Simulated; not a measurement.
# HfPbO3 (Pm-3m): relaxation followed by a look at the electronic structure in Python

A script is to give a relaxation followed by a look at the electronic structure; the system is HfPbO3 (Pm-3m).

Program: the Python package of the program. Level of theory: DFT r2SCAN+D3(BJ) with three-body term, plane waves, PAW. These are calculated values, not measurements.

## (1) The structure

Symmetry: Pm-3m, No. 221, cubic system. The conventional cell has a = 4.155 Å, b = 4.155 Å, c = 4.155 Å, α = 90.00°, β = 90.00°, γ = 90.00°. Around Hf (site symmetry m-3m) lie 6 O at 2.08 Å. Pb (site symmetry m-3m) has 12 O at 2.94 Å as nearest neighbours. O (site symmetry 4/mmm) is surrounded by 2 Hf at 2.08 Å and 4 Pb at 2.94 Å.

No structure file is read: the coordinates are typed or built in the script.

## (2) The code

hfpbo3.py reads:

```python
# -*- coding: utf-8 -*-
"""From the given cell of HfPbO3 to a relaxed cell, its gap and its density of states."""

import dft
import numpy as np


def count_gap(report):
    # lowest empty less highest filled band, counting bands; zero where they overlap
    return max(report.get("gap_by_band_count_ev") or 0.0, 0.0)


def with_settings(crystal, spacing):
    return (
        crystal.calculation()
        .functional("r2SCAN", dispersion="d3bjatm")
        .basis(450)  # cutoff of the orbital basis
        .occupations(dft.OccupationsMethod.FIXED)  # no smearing
        .kpoints(spacing=spacing)  # the mesh must be finer for metals
    )

xtal = (
    dft.Lattice.of((4.15548, 0.0, 0.0), (0.0, 4.15548, 0.0), (0.0, 0.0, 4.15548))
    .atom("Hf", (0.5, 0.5, 0.5))
    .atom("Pb", (0.0, 0.0, 0.0))
    .atom("O", (0.0, 0.5, 0.5))
    .atom("O", (0.5, 0.0, 0.5))
    .atom("O", (0.5, 0.5, 0.0))
)

relaxed = with_settings(xtal, 0.45).relax(cell=True, force_tolerance=0.01, max_steps=40).checkpoint(write="relax.run").run()
cell = np.asarray(relaxed.lattice.cell_ang)
print("relaxed edges (A):", np.linalg.norm(cell, axis=1).round(4), " volume:", round(abs(np.linalg.det(cell)), 3), "A^3")
for site in relaxed.lattice.sites:
    print(" ", site.symbol, np.round(site.position_frac, 4) + 0.0)

final = dft.Crystal.from_checkpoint("relax.run")
done = with_settings(final, 0.34).functional("r2scan").stress().band_table().density_of_states(energy_step=0.05).run()
report = done.report
dos = done.density_of_states()
print(f"pressure at the relaxed cell {np.trace(report['stress_gpa']) / 3:.3f} GPa, gap by band count {count_gap(report):.3f} eV")
if count_gap(report) == 0:
    print("states/eV at the Fermi level:", round(float(np.interp(dos.fermi_ev, dos.energies_ev, dos.spin_summed_g_bin_mean_per_ev)), 3))
```

## (3) Running it

Command:

```sh
$ python hfpbo3.py
```

Standard output:

```text
DeckWarning: basis.ecutwfc = 450 eV is below the records' recommended 500 eV, and the density's cutoff is lower with it unless basis.ecutrho_ratio is high enough to keep the records' density cutoff: compare with a run at a higher cutoff
relaxed edges (A): [4.1252 4.1252 4.1252]  volume: 70.201 A^3
  Hf [0.5 0.5 0.5]
  Pb [0. 0. 0.]
  O [0.  0.5 0.5]
  O [0.5 0.  0.5]
  O [0.5 0.5 0. ]
DeckWarning: crystal.checkpoint: the structure is that of relax.run, a `relax` run, at its step 4: its result, under r2scan at a charge of 0 e; 5 atoms read, 0 with a starting moment [...]
pressure at the relaxed cell -0.079 GPa, gap by band count 3.489 eV
```

(Warnings from the package without file and line, shortened.)

Run time: 24 s. Hardware: 1 thread of Arm Neoverse V1, shared host; peak memory 0.55 GiB.

Lines on the test bed's own set-up are left out of the output.

A comment line of the script is reworded here; the code is as run.

## (4) The engine's runs

From the records of these 2 runs:

| run | kind of run | k spacing | energy from run 2 (meV/atom) | final volume (Å³/atom) | pressure (GPa) | gap on the mesh (eV) | SCF cycles in all | CPU time (s) |
| --- | --- | --- | --- | --- | --- | --- | --- | --- |
| 1 | relaxation | 0.45 | 2.12 | 14.04 | -0.03 | 2.91 | 32 | 18 |
| 2 | single point | 0.34 | 0.00 | 14.04 | -0.08 | 3.49 | 8 | 4.5 |

## (5) Path of the relaxation of run 1

Step by step:

```csv
step,E - E(step 1) (eV/cell),largest force component (eV/Å),pressure (GPa),volume (Å³)
1,0.0000,0.0000,-3.82,71.76
2,-0.0154,0.0000,2.11,69.41
3,-0.0200,0.0000,-0.07,70.23
4,-0.0200,0.0000,0.00,70.20
5,-0.0190,0.0000,-0.03,70.20
```

Step 1 is the start. Step 5 repeats the geometry before it on a plane-wave basis chosen anew for that cell, so its energy need not be comparable with the rows above. The cutoff lies under the recommended one, as the log warns, so the cell and pressures carry a basis error.

|  | before | after | change |
| --- | --- | --- | --- |
| a (Å) | 4.155 | 4.125 | -0.7 % |
| b (Å) | 4.155 | 4.125 | -0.7 % |
| c (Å) | 4.155 | 4.125 | -0.7 % |
| volume (Å³/atom) | 14.35 | 14.04 | -2.2 % |
| shortest distance (Å) | 2.078 | 2.063 | -0.7 % |
| space group (0.01 Å) | Pm-3m | Pm-3m | same |

The run keeps the 48 symmetry operations of the start, so it could not have lowered the symmetry.

## (6) Density of states

From dos.tsv among the run's results (run 2), states per cell in windows of 2 eV from the Fermi level (on a coarse mesh the curve is spiky, and it ends where the bands solved end):

| from | to | states |
| --- | --- | --- |
| -10 | -8 | 14.00 |
| -8 | -6 | 2.00 |
| -6 | -4 | 0.27 |
| -4 | -2 | 8.20 |
| -2 | 0 | 9.53 |
| 0 | 2 | 0.00 |
| 2 | 4 | 0.18 |
| 4 | 6 | 5.10 |
| 6 | 8 | 5.70 |

## (7) Results

| quantity | value |
| --- | --- |
| runs compared | 2 |
| relaxed edges (A) (as printed) | [4.1252 4.1252 4.1252]  volume: 70.201 A^3 |

**Reading.** Runs 1, 2: each has a cutoff under the recommended one, so what rests on them isn't a property of the system. Caveats:
- The cutoff lies under the one recommended for these potentials.
- Spin is left out of this run.
- Along an axis with an odd division the mesh misses the point at one half; a gap read on a finite mesh is an upper bound on this functional's gap.
- Spin-orbit coupling, left out here, can change this gap by several tenths of an eV, and inverted bands can meet off the mesh.
- Under the recommended cutoff a pressure can be off by several GPa, even in sign.
- The structure comes from a database of computed cells and needn't be a stable or known phase.
- Where the second run takes another functional or mesh than the relaxation, its pressure isn't zero; pressure is positive in compression.
- The computed bands are complete only to about 6.7 eV above the Fermi level; beyond that the density of states is undercounted.
